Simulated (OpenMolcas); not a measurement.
# Ag⁵⁺ among point charges: CASSCF and CASPT2 levels and susceptibility, part 2 of 2

How does a field of 6 point charges split the states of Ag⁵⁺, and what χT follows?

OpenMolcas 26.06; ANO-RCC-VDZP, DKH2, active space 6 electrons in 5 orbitals (4d), orbitals: per spin and parity. Surroundings: 6 point charges of -1.7 e arranged as a tetragonal octahedron (D4h), 2.2 Å from the ion, with the axial distance 2.332 Å.

## 7. CASPT2: IPEA 0.25, imaginary shift 0.1 (closed shells correlated: 4s 4p)

a.inp reads:

```
>>> COPY JOB001 $Project.JobIph
&CASPT2
Multistate=5 1 2 3 4 5
NoMult
Frozen=8 6
IPEA=0.25
Imaginary=0.1
MaxIter=60
WThr=0.0 0.3 0.05
PrWF=0.5
NoMix
>>> COPY JOB002 $Project.JobIph
&CASPT2
Multistate=45 1 2 3 4 5 6 7 8 9 10 11 12 13 14 15 16 17 18 19 20 21 22
23 24 25 26 27 28 29 30 31 32 33 34 35 36 37 38 39 40 41 42 43 44 45
NoMult
Frozen=8 6
IPEA=0.25
Imaginary=0.1
MaxIter=60
WThr=0.0 0.3 0.05
PrWF=0.5
NoMix
>>> COPY JOB003 $Project.JobIph
&CASPT2
Multistate=50 1 2 3 4 5 6 7 8 9 10 11 12 13 14 15 16 17 18 19 20 21 22
23 24 25 26 27 28 29 30 31 32 33 34 35 36 37 38 39 40 41 42 43 44 45 46
47 48 49 50
NoMult
Frozen=8 6
IPEA=0.25
Imaginary=0.1
MaxIter=60
WThr=0.0 0.3 0.05
PrWF=0.5
NoMix
```

What it wrote:

```text
Orbital specifications:
      -----------------------

      Symmetry species                           1   2
                                                ag  au
      Frozen orbitals                            8   6
      Inactive orbitals                          1   3
      Active orbitals                            5   0
      Secondary orbitals                         7  13
      Deleted orbitals                           0   0
      Number of basis functions                 21  22
Type of calculation                        SS-CASPT2
      Fock operator                              state-specific
      IPEA shift                                 0.25
      Real shift                                 0.00
      Imaginary shift                            0.10
      The input orbitals will be transformed to quasi-canonical
Reference energy:       -5317.5032217490
      E2 (Non-variational):      -0.2106940367
      Shift correction:          -0.0000608157
      E2 (Variational):          -0.2107548524
      Total energy:           -5317.7139766015
      Residual norm:              0.0000000340
      Reference weight:           0.96642
      Contributions to the CASPT2 correlation energy
      Active & Virtual Only:         -0.0589788338
      One Inactive Excited:          -0.1046575535
      Two Inactive Excited:          -0.0470576494
Reference energy:       -5317.5032217490
      E2 (Non-variational):      -0.2106940367
      Shift correction:          -0.0000608157
      E2 (Variational):          -0.2107548524
      Total energy:           -5317.7139766014
      Residual norm:              0.0000000340
      Reference weight:           0.96642
      Contributions to the CASPT2 correlation energy
      Active & Virtual Only:         -0.0589788338
      One Inactive Excited:          -0.1046575535
      Two Inactive Excited:          -0.0470576494
::    CASPT2 Root  1     Total energy:  -5317.71397660
::    CASPT2 Root  2     Total energy:  -5317.71397660
::    CASPT2 Root  3     Total energy:  -5317.70956907
::    CASPT2 Root  4     Total energy:  -5317.70490388
::    CASPT2 Root  5     Total energy:  -5317.69711502
Orbital specifications:
      -----------------------

      Symmetry species                           1   2
                                                ag  au
      Frozen orbitals                            8   6
      Inactive orbitals                          1   3
      Active orbitals                            5   0
      Secondary orbitals                         7  13
      Deleted orbitals                           0   0
      Number of basis functions                 21  22
Type of calculation                        SS-CASPT2
      Fock operator                              state-specific
      IPEA shift                                 0.25
      Real shift                                 0.00
      Imaginary shift                            0.10
      The input orbitals will be transformed to quasi-canonical
Reference energy:       -5317.4027877509
      E2 (Non-variational):      -0.2140002388
      Shift correction:          -0.0000609562
      E2 (Variational):          -0.2140611950
      Total energy:           -5317.6168489459
      Residual norm:              0.0000005659
      Reference weight:           0.96604
      Contributions to the CASPT2 correlation energy
      Active & Virtual Only:         -0.0577207360
      One Inactive Excited:          -0.1119988728
      Two Inactive Excited:          -0.0442806299
Reference energy:       -5317.4027877509
      E2 (Non-variational):      -0.2140002392
      Shift correction:          -0.0000609562
      E2 (Variational):          -0.2140611954
      Total energy:           -5317.6168489463
      Residual norm:              0.0000005659
      Reference weight:           0.96604
      Contributions to the CASPT2 correlation energy
      Active & Virtual Only:         -0.0577207364
      One Inactive Excited:          -0.1119988733
      Two Inactive Excited:          -0.0442806296
::    CASPT2 Root  1     Total energy:  -5317.61684895
::    CASPT2 Root  2     Total energy:  -5317.61684895
::    CASPT2 Root  3     Total energy:  -5317.61468485
::    CASPT2 Root  4     Total energy:  -5317.61284441
::    CASPT2 Root  5     Total energy:  -5317.61235178
::    CASPT2 Root  6     Total energy:  -5317.61235178
::    CASPT2 Root  7     Total energy:  -5317.60944455
::    CASPT2 Root  8     Total energy:  -5317.60959456
::    CASPT2 Root  9     Total energy:  -5317.60959456
::    CASPT2 Root 10     Total energy:  -5317.60495264
::    CASPT2 Root 11     Total energy:  -5317.60506458
::    CASPT2 Root 12     Total energy:  -5317.60716048
::    CASPT2 Root 13     Total energy:  -5317.60716048
::    CASPT2 Root 14     Total energy:  -5317.60731291
::    CASPT2 Root 15     Total energy:  -5317.60012081
::    CASPT2 Root 16     Total energy:  -5317.59846890
::    CASPT2 Root 17     Total energy:  -5317.59846890
::    CASPT2 Root 18     Total energy:  -5317.59652915
::    CASPT2 Root 19     Total energy:  -5317.59652915
::    CASPT2 Root 20     Total energy:  -5317.59670528
::    CASPT2 Root 21     Total energy:  -5317.59364897
::    CASPT2 Root 22     Total energy:  -5317.59127862
::    CASPT2 Root 23     Total energy:  -5317.59127862
::    CASPT2 Root 24     Total energy:  -5317.59167358
::    CASPT2 Root 25     Total energy:  -5317.58568115
::    CASPT2 Root 26     Total energy:  -5317.58385529
::    CASPT2 Root 27     Total energy:  -5317.57991333
::    CASPT2 Root 28     Total energy:  -5317.57984704
::    CASPT2 Root 29     Total energy:  -5317.57852397
::    CASPT2 Root 30     Total energy:  -5317.57852397
Orbital specifications:
      -----------------------

      Symmetry species                           1   2
                                                ag  au
      Frozen orbitals                            8   6
      Inactive orbitals                          1   3
      Active orbitals                            5   0
      Secondary orbitals                         7  13
      Deleted orbitals                           0   0
      Number of basis functions                 21  22
Type of calculation                        SS-CASPT2
      Fock operator                              state-specific
      IPEA shift                                 0.25
      Real shift                                 0.00
      Imaginary shift                            0.10
      The input orbitals will be transformed to quasi-canonical
Reference energy:       -5317.3579949053
      E2 (Non-variational):      -0.2118176323
      Shift correction:          -0.0000577021
      E2 (Variational):          -0.2118753343
      Total energy:           -5317.5698702396
      Residual norm:              0.0000002529
      Reference weight:           0.96708
      Contributions to the CASPT2 correlation energy
      Active & Virtual Only:         -0.0567725297
      One Inactive Excited:          -0.1105931025
      Two Inactive Excited:          -0.0444520000
Reference energy:       -5317.3526938249
      E2 (Non-variational):      -0.2135090937
      Shift correction:          -0.0000599088
      E2 (Variational):          -0.2135690025
      Total energy:           -5317.5662628273
      Residual norm:              0.0000003630
      Reference weight:           0.96634
      Contributions to the CASPT2 correlation energy
      Active & Virtual Only:         -0.0564635471
      One Inactive Excited:          -0.1145742793
      Two Inactive Excited:          -0.0424712672
::    CASPT2 Root  1     Total energy:  -5317.56987024
::    CASPT2 Root  2     Total energy:  -5317.56626283
::    CASPT2 Root  3     Total energy:  -5317.56626283
::    CASPT2 Root  4     Total energy:  -5317.56535422
::    CASPT2 Root  5     Total energy:  -5317.56184532
::    CASPT2 Root  6     Total energy:  -5317.56184532
::    CASPT2 Root  7     Total energy:  -5317.56046447
::    CASPT2 Root  8     Total energy:  -5317.55790190
::    CASPT2 Root  9     Total energy:  -5317.55588192
::    CASPT2 Root 10     Total energy:  -5317.55470518
::    CASPT2 Root 11     Total energy:  -5317.55447947
::    CASPT2 Root 12     Total energy:  -5317.55213107
::    CASPT2 Root 13     Total energy:  -5317.55184311
::    CASPT2 Root 14     Total energy:  -5317.55184311
::    CASPT2 Root 15     Total energy:  -5317.55016084
::    CASPT2 Root 16     Total energy:  -5317.55016084
::    CASPT2 Root 17     Total energy:  -5317.55232791
::    CASPT2 Root 18     Total energy:  -5317.54743822
::    CASPT2 Root 19     Total energy:  -5317.54743711
::    CASPT2 Root 20     Total energy:  -5317.54319040
::    CASPT2 Root 21     Total energy:  -5317.54306345
::    CASPT2 Root 22     Total energy:  -5317.54306346
::    CASPT2 Root 23     Total energy:  -5317.53047019
::    CASPT2 Root 24     Total energy:  -5317.53808101
::    CASPT2 Root 25     Total energy:  -5317.53371597
::    CASPT2 Root 26     Total energy:  -5317.53371596
::    CASPT2 Root 27     Total energy:  -5317.52467271
::    CASPT2 Root 28     Total energy:  -5317.52071890
::    CASPT2 Root 29     Total energy:  -5317.49987781
::    CASPT2 Root 30     Total energy:  -5317.49987782
```

This run: 5.1 s of run time, 1 thread of Arm Neoverse V2, shared host.

SS-CASPT2: lowest energy less the reference's lowest, -0.2108 hartree; reference weights 0.958 to 0.967.

Spin-free states, with their symmetry labels:

```csv
state,degeneracy,E (cm-1),free-ion L (%)
5E,2,0,D (100)
5B2,1,967,D (100)
5A1,1,1991,D (100)
5B1,1,3701,D (100)
3E,2,21317,H (85)
3A2,1,21792,H (86)
3B2,1,22196,H (90)
3E,2,22304,H (94)
3E,2,22909,H (74)
3A2,1,22942,H (75)
3A2,1,23410,P (76)
3E,2,23443,P (62)
3B1,1,23903,H (92)
3A1,1,23928,H (99)
3B2,1,24988,F (59)
3E,2,25351,F (65)
3B1,1,25738,F (96)
3E,2,25777,F (54)
3A2,1,26409,F (60)
3B2,1,26842,G (64)
3E,2,26929,G (70)
3A1,1,28158,G (99)
3B1,1,28558,G (87)
3A1,1,29423,G (99)
```

With spin-orbit coupling:

| E (cm-1) | Degeneracy | Label | 2S+1 | g |
| --- | --- | --- | --- | --- |
| 0 | 1 | B2 | 5 |  |
| 97 | 2 | E | 5 | 0.00 0.00 5.34 |
| 260 | 1 | B1 | 5 |  |
| 330 | 1 | A1 | 5 |  |
| 350 | 2 | E | 5 | 0.00 0.00 1.40 |
| 1360 | 1 | A2 | 5 |  |
| 1430 | 1 | A1 | 5 |  |
| 2620 | 1 | A2 | 5 |  |
| 2770 | 2 | E | 5 | 0.00 0.00 3.70 |
| 3370 | 2 | E | 5 | 0.00 0.00 5.51 |
| 3590 | 1 | B2 | 5 |  |
| 4600 | 1 | B1 | 5 |  |
| 4790 | 1 | B2 | 5 |  |
| 5340 | 2 | E | 5 | 0.00 0.00 3.31 |
| 5400 | 1 | A1 | 5 |  |
| 6200 | 1 | B1 | 5 |  |
| 6550 | 2 | E | 5 | 0.00 0.00 0.71 |
| 7080 | 1 | A2 | 5 |  |
| 7130 | 1 | A1 | 5 |  |
| 21200 | 1 | A1 | 3 |  |
| 21310 | 1 | B1 | 3 |  |
| 21650 | 2 | E | 3 | 0.00 0.00 1.19 |
| 21840 | 1 | B2 | 3 |  |
| 21840 | 1 | A1 | 3 |  |

Powder χT (cm³ K/mol): 0.13 at 2 K, 0.33 at 5 K, 0.66 at 10 K, 1.32 at 20 K, 2.95 at 50 K, 4.11 at 100 K, 4.58 at 150 K, 4.82 at 200 K, 4.95 at 250 K, 5.04 at 300 K.

## 8. The methods side by side

A. CASSCF
B. SS-CASPT2, IPEA 0.25, imaginary shift 0.1 (closed shells correlated: 4s 4p)

```csv
method,ground state,first state of that spin (cm-1),first gap with spin-orbit (cm-1),χT at 300 K
A,5E,5B2 950.6,95.9,5.09
B,5E,5B2 967.3,97.3,5.04
```

## 9. Outcome

The summary covers parts 1 to 2.

```
                                            quantity                                                                        value
                                              method  SS-CASPT2, IPEA 0.25, imaginary shift 0.1 (closed shells correlated: 4s 4p)
                              spin-free ground state                                               5E, 2-fold in its orbital part
first state of the same spin within the active space                                                              5B2 at 967 cm⁻¹
                                        lowest level                                                                    1-fold B2
                                          next level                                                                    97.3 cm⁻¹
                                         χT at 300 K                                                               5.04 cm³ K/mol
                           effective moment at 300 K                                                                      6.35 μB
```

Cost by method:

```csv
method,time of its own steps,time with the reference
A. CASSCF,23 s,23 s
"B. SS-CASPT2, IPEA 0.25, imaginary shift 0.1, +4s 4p",5.1 s,28 s
```

Times are of one thread on a shared host.

In words: The spin-free ground state (5E) comes to 100 % from free-ion D terms and keeps the highest spin of the shell. χT at 300 K is 5.04, against 3.01 cm³ K/mol for the spin alone, so orbital moment adds to it. An active space of the d shell alone favours high spin; real ions in strong fields can be low spin. The field of point charges can differ much from that of real complexes. With metal d orbitals alone active, the gaps between spin states are rough; where two lie within a few thousand cm-1, their order is open. This is an electrostatic model: the charges have no orbitals.
